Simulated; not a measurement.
# Na: a listed cell, distorted in several ways, part 2 of 2

A set of self-consistent runs on Na under moves of single atoms, random distortions, further strains and shifts, distortions that keep the symmetry, other functionals, to map its energy surface near the listed cell.

DFT PBEsol, scalar-relativistic, plane waves, PAW. Earlier steps stand in the parts before.

## Step 7: Another functional, on a distorted cell: LDA

Against the listed cell: strain xx, yy, zz, yz, xz, xy = +4.9, +4.9, +4.9, +0.0, +0.0, +0.0 %.

File input.yaml:

```yaml
crystal:
  lattice:
    - [-1.9807606942, 1.9807606942, 2.766424119]
    - [1.9807606942, -1.9807606942, 2.766424119]
    - [1.9807606942, 1.9807606942, -2.766424119]
  atoms:
    - { symbol: Na, position: [0.0, 0.0, 0.0] }
basis:
  ecutwfc: 420
kpoints:
  mp_grid: { grid: [16, 16, 16] }
hamiltonian:
  xc: lda
scf:
  occupations: { method: gaussian, width: 0.1 }
output:
  forces: true
  stress: true
  eigenvalues: true
```

The program printed (excerpt; [...] marks lines left out):

```text
Warning: RAYON_NUM_THREADS=1 ignored (pool sized by the plan → 1); use --threads N
[...]
Pseudopotentials: kind: paw
Pseudopotential: Na, paw, valence charge 9, recommended cutoff 420 eV (normal), Na.paw
Functional definition: SPW92
[...]
Crystal: 1 atoms, lattice volume = 43.415 Å³
Basis set: ecut = 420 eV, 869 PW (Γ)
Bands: 9, of which v1, the nominal top of the filled ones, is band 5 counted from 1 (4 counted from 0)
Symmetry: 16 space group operations
Space group: I4/mmm (ITA 139), of the structure as read, at distance tolerance 3.5e-5 Å
k-points: 349 of 4096
[...]
SCF iter   1: F=—  HF=-1466.556765 eV  |F-HF|=—  |Δ(HF+E_count)|=         —  Δρ=4.57e-3  dr2=3.68e-3  ethr=1.77e-3  ⟨swp⟩=4.9  Hψ=20184  notcnv=0
[...]
SCF iter   6: F=-1466.553517 eV  HF=-1466.553517 eV  |F-HF|=4.39e-11  |Δ(HF+E_count)|=   7.69e-9  Δρ=4.48e-7  dr2=3.90e-11  ethr=1.31e-10  ⟨swp⟩=3.0  Hψ=10821  notcnv=0
[...]
SCF converged after 6 iterations
Free energy (F): -1466.553517 eV
[...]
E sigma→0 (E₀):  -1466.552357 eV
Entropy (-TS):   -0.002320 eV (-2.320 meV/atom)
Fermi energy:    0.963450 eV
[...]
--- Forces (eV/Å), atoms counted from 1 ---
  atom   1  Na     0.00000000     0.00000000    -0.00000000
[...]
--- Stress (GPa, compression-positive) ---
       -1.482710       0.000000       0.000000
        0.000000      -1.482710       0.000000
        0.000000      -0.000000      -1.451834
  P = ⅓ Tr σ = -1.4724 GPa (-14.724 kbar)
--- Band table (eV; the first three rows and the last of 349) ---
  k-point 0: bands = ["-51.6488", "-24.1426", "-24.1426", "-24.1426", "-2.0010", "11.0859", "11.0859", "11.1293", "12.1437"]
[...]
```

It took 9.1 s on 1 thread of an Arm CPU, shared host; peak memory 0.39 GiB.

## Step 8: Another functional, on a distorted cell: PBE

Against the listed cell: strain xx, yy, zz, yz, xz, xy = -1.8, -1.8, +4.2, +0.0, +0.0, +0.0 %.

File input.yaml:

```yaml
crystal:
  lattice:
    - [-1.854207426, 1.854207426, 2.7479104367]
    - [1.854207426, -1.854207426, 2.7479104367]
    - [1.854207426, 1.854207426, -2.7479104367]
  atoms:
    - { symbol: Na, position: [0.0, 0.0, 0.0] }
basis:
  ecutwfc: 420
kpoints:
  mp_grid: { grid: [16, 16, 16] }
hamiltonian:
  xc: pbe
scf:
  occupations: { method: gaussian, width: 0.1 }
output:
  forces: true
  stress: true
  eigenvalues: true
```

The program printed (excerpt; [...] marks lines left out):

```text
Warning: RAYON_NUM_THREADS=1 ignored (pool sized by the plan → 1); use --threads N
[...]
[... 2 set-up lines as earlier in the session ...]
Functional definition: PBE
[...]
Crystal: 1 atoms, lattice volume = 37.790 Å³
Basis set: ecut = 420 eV, 741 PW (Γ), exchange–correlation on 54×54×54 points (8 copies of the dense FFT grid, shifted against one another)
Bands: 9, of which v1, the nominal top of the filled ones, is band 5 counted from 1 (4 counted from 0)
[... 1 set-up line as earlier in the session ...]
Space group: I4/mmm (ITA 139), of the structure as read, at distance tolerance 3.4e-5 Å
k-points: 349 of 4096
[...]
SCF iter   1: F=—  HF=-1486.417750 eV  |F-HF|=—  |Δ(HF+E_count)|=         —  Δρ=4.57e-4  dr2=3.93e-5  ethr=1.77e-3  ⟨swp⟩=4.9  Hψ=20158  notcnv=0
[...]
SCF iter   6: F=-1486.417644 eV  HF=-1486.417644 eV  |F-HF|=7.96e-12  |Δ(HF+E_count)|=  4.08e-10  Δρ=2.13e-7  dr2=7.26e-12  ethr=1.68e-11  ⟨swp⟩=3.1  Hψ=10789  notcnv=0
[...]
SCF converged after 6 iterations
Free energy (F): -1486.417644 eV
[...]
E sigma→0 (E₀):  -1486.416458 eV
Entropy (-TS):   -0.002372 eV (-2.372 meV/atom)
Fermi energy:    1.669533 eV
[...]
--- Forces (eV/Å), atoms counted from 1 ---
  atom   1  Na     0.00000000    -0.00000000    -0.00000000
[...]
--- Stress (GPa, compression-positive) ---
       -0.091438      -0.000000      -0.000000
       -0.000000      -0.091438       0.000000
       -0.000000       0.000000      -0.273316
  P = ⅓ Tr σ = -0.1521 GPa (-1.521 kbar)
--- Band table (eV; the first three rows and the last of 349) ---
  k-point 0: bands = ["-51.3491", "-23.2544", "-23.2544", "-23.2542", "-1.5772", "12.5401", "12.7069", "12.7069", "13.7382"]
[...]
```

Wall time 9.2 s (1 thread of an Arm CPU, shared host); peak memory 0.38 GiB.

## Step 9: Random moves and strain, cell strained

What differs from the listed cell: strain xx, yy, zz, yz, xz, xy = -0.8, -0.3, -0.6, -0.8, +0.3, +1.0 %.

File input.yaml:

```yaml
crystal:
  lattice:
    - [-1.8462333566, 1.8431744371, 2.6003823285]
    - [1.8636921282, -1.8858983193, 2.6434731309]
    - [1.8839991782, 1.9236641409, -2.630972644]
  atoms:
    - { symbol: Na, position: [0.0, 0.0, 0.0] }
basis:
  ecutwfc: 420
kpoints:
  mp_grid: { grid: [12, 12, 14] }
hamiltonian:
  xc: pbesol
scf:
  occupations: { method: gaussian, width: 0.1 }
output:
  forces: true
  stress: true
  eigenvalues: true
```

The program printed (excerpt; [...] marks lines left out):

```text
Warning: RAYON_NUM_THREADS=1 ignored (pool sized by the plan → 1); use --threads N
[...]
[... 3 set-up lines as earlier in the session ...]
[...]
Crystal: 1 atoms, lattice volume = 37.007 Å³
Basis set: ecut = 420 eV, 727 PW (Γ), exchange–correlation on 50×54×54 points (8 copies of the dense FFT grid, shifted against one another)
Bands: 9, of which v1, the nominal top of the filled ones, is band 5 counted from 1 (4 counted from 0)
[... 1 set-up line as earlier in the session ...]
Space group: P-1 (ITA 2), of the structure as read, at distance tolerance 3.3e-5 Å
k-points: 1012 of 2016
[...]
SCF iter   1: F=—  HF=-1475.870739 eV  |F-HF|=—  |Δ(HF+E_count)|=         —  Δρ=1.66e-3  dr2=4.57e-4  ethr=1.77e-3  ⟨swp⟩=4.9  Hψ=58363  notcnv=0
[...]
SCF iter   6: F=-1475.870203 eV  HF=-1475.870203 eV  |F-HF|=1.49e-9  |Δ(HF+E_count)|=   5.15e-8  Δρ=2.63e-6  dr2=8.61e-10  ethr=6.04e-10  ⟨swp⟩=3.5  Hψ=35490  notcnv=0
[...]
SCF converged after 6 iterations
Free energy (F): -1475.870203 eV
[...]
E sigma→0 (E₀):  -1475.868859 eV
Entropy (-TS):   -0.002688 eV (-2.688 meV/atom)
Fermi energy:    1.708635 eV
[...]
--- Forces (eV/Å), atoms counted from 1 ---
  atom   1  Na     0.00000000     0.00000000     0.00000000
[...]
--- Stress (GPa, compression-positive) ---
       -0.126904      -0.031171      -0.046461
       -0.031171      -0.161349       0.093176
       -0.046461       0.093176      -0.112636
  P = ⅓ Tr σ = -0.1336 GPa (-1.336 kbar)
--- Band table (eV; the first three rows and the last of 1012) ---
  k-point 0: bands = ["-50.9948", "-23.0623", "-23.0621", "-23.0618", "-1.5533", "12.6238", "12.8106", "13.0082", "13.8383"]
[...]
```

It took 27 s on 1 thread of an Arm CPU, shared host; peak memory 0.58 GiB.

## Step 10: One atom moved

The change: atom 1 (Na) moved by 0.04 Å.

File input.yaml:

```yaml
crystal:
  lattice:
    - [-1.88829108, 1.88829108, 2.63727668]
    - [1.88829108, -1.88829108, 2.63727668]
    - [1.88829108, 1.88829108, -2.63727668]
  atoms:
    - { symbol: Na, position: [0.0119155358, 0.0, 0.0119155358] }
basis:
  ecutwfc: 420
kpoints:
  mp_grid: { grid: [14, 14, 14] }
hamiltonian:
  xc: pbesol
scf:
  occupations: { method: gaussian, width: 0.1 }
output:
  forces: true
  stress: true
  eigenvalues: true
  populations: true
```

The program printed (excerpt; [...] marks lines left out):

```text
Warning: RAYON_NUM_THREADS=1 ignored (pool sized by the plan → 1); use --threads N
[...]
[... 3 set-up lines as earlier in the session ...]
[...]
Crystal: 1 atoms, lattice volume = 37.614 Å³
Basis set: ecut = 420 eV, 725 PW (Γ), exchange–correlation on 54×54×54 points (8 copies of the dense FFT grid, shifted against one another)
Bands: 9, of which v1, the nominal top of the filled ones, is band 5 counted from 1 (4 counted from 0)
[... 2 set-up lines as earlier in the session ...]
k-points: 244 of 2744
[...]
SCF iter   1: F=—  HF=-1475.871743 eV  |F-HF|=—  |Δ(HF+E_count)|=         —  Δρ=1.63e-3  dr2=4.52e-4  ethr=1.77e-3  ⟨swp⟩=5.0  Hψ=14024  notcnv=0
[...]
SCF iter   6: F=-1475.871213 eV  HF=-1475.871213 eV  |F-HF|=2.10e-9  |Δ(HF+E_count)|=   6.82e-8  Δρ=3.07e-6  dr2=1.22e-9  ethr=8.07e-10  ⟨swp⟩=4.4  Hψ=7217  notcnv=0
[...]
SCF converged after 6 iterations
Free energy (F): -1475.871213 eV
[...]
E sigma→0 (E₀):  -1475.870037 eV
Entropy (-TS):   -0.002352 eV (-2.352 meV/atom)
Fermi energy:    1.643017 eV
[...]
--- Forces (eV/Å), atoms counted from 1 ---
  atom   1  Na    -0.00000000     0.00000000     0.00000000
[...]
--- Stress (GPa, compression-positive) ---
       -0.260367       0.000000      -0.000000
        0.000000      -0.260367       0.000000
        0.000000       0.000000      -0.246276
  P = ⅓ Tr σ = -0.2557 GPa (-2.557 kbar)
--- Band table (eV; the first three rows and the last of 244) ---
  k-point 0: bands = ["-51.0753", "-23.1432", "-23.1431", "-23.1431", "-1.5877", "12.6316", "12.6316", "12.6750", "13.7372"]
[...]
--- Löwdin populations: 1 site ---
  site symbol       q [e]
     0     Na      8.9616
  spilling = 0.004264 (of n_electrons = 9.000000)
```

Wall time 7.9 s (1 thread of an Arm CPU, shared host); peak memory 0.34 GiB.

Site by site:

```csv
atom,Löwdin electrons
Na1,8.96
```

## Step 11: Results

The summary covers parts 1 to 2.

| step | case | energy (meV/atom) | pressure (GPa) | largest force (eV/Å) | gap on the mesh (eV) |
| --- | --- | --- | --- | --- | --- |
| 2 | a change within the space group | +0.0 | 0.2 | 0.00 | 0.00 |
| 3 | a change within the space group | +6.6 | 0.8 | 0.00 | 0.00 |
| 4 | a distortion of lower symmetry | +15.2* | 0.7 | 0.00 | 0.00 |
| 5 | a distortion that keeps the symmetry | +15.8 | -0.8 | 0.00 | 0.00 |
| 6 | a change within a subgroup | +3.0* | 0.5 | 0.00 | 0.00 |
| 7 | another functional, on a distorted cell: LDA | n/a | -1.5 | 0.00 | 0.00 |
| 8 | another functional, on a distorted cell: PBE | n/a | -0.2 | 0.00 | 0.00 |
| 9 | random moves and strain, cell strained | +1.3* | -0.1 | 0.00 | 0.00 |
| 10 | one atom moved | +0.1* | -0.3 | 0.00 | 0.00 |

Energies are counted from step 2, with the smearing taken to zero; a star marks another k mesh, which can shift energies by itself, so starred rows don't rank against the others. Other atoms or functionals have another zero of energy (n/a). A gap of 0.00 means none on the mesh at this level.

In words: With one atom in the cell, moving it shifts the whole crystal, so no force arises from that. The distorted cells of the listed formula and level show no gap on the mesh.
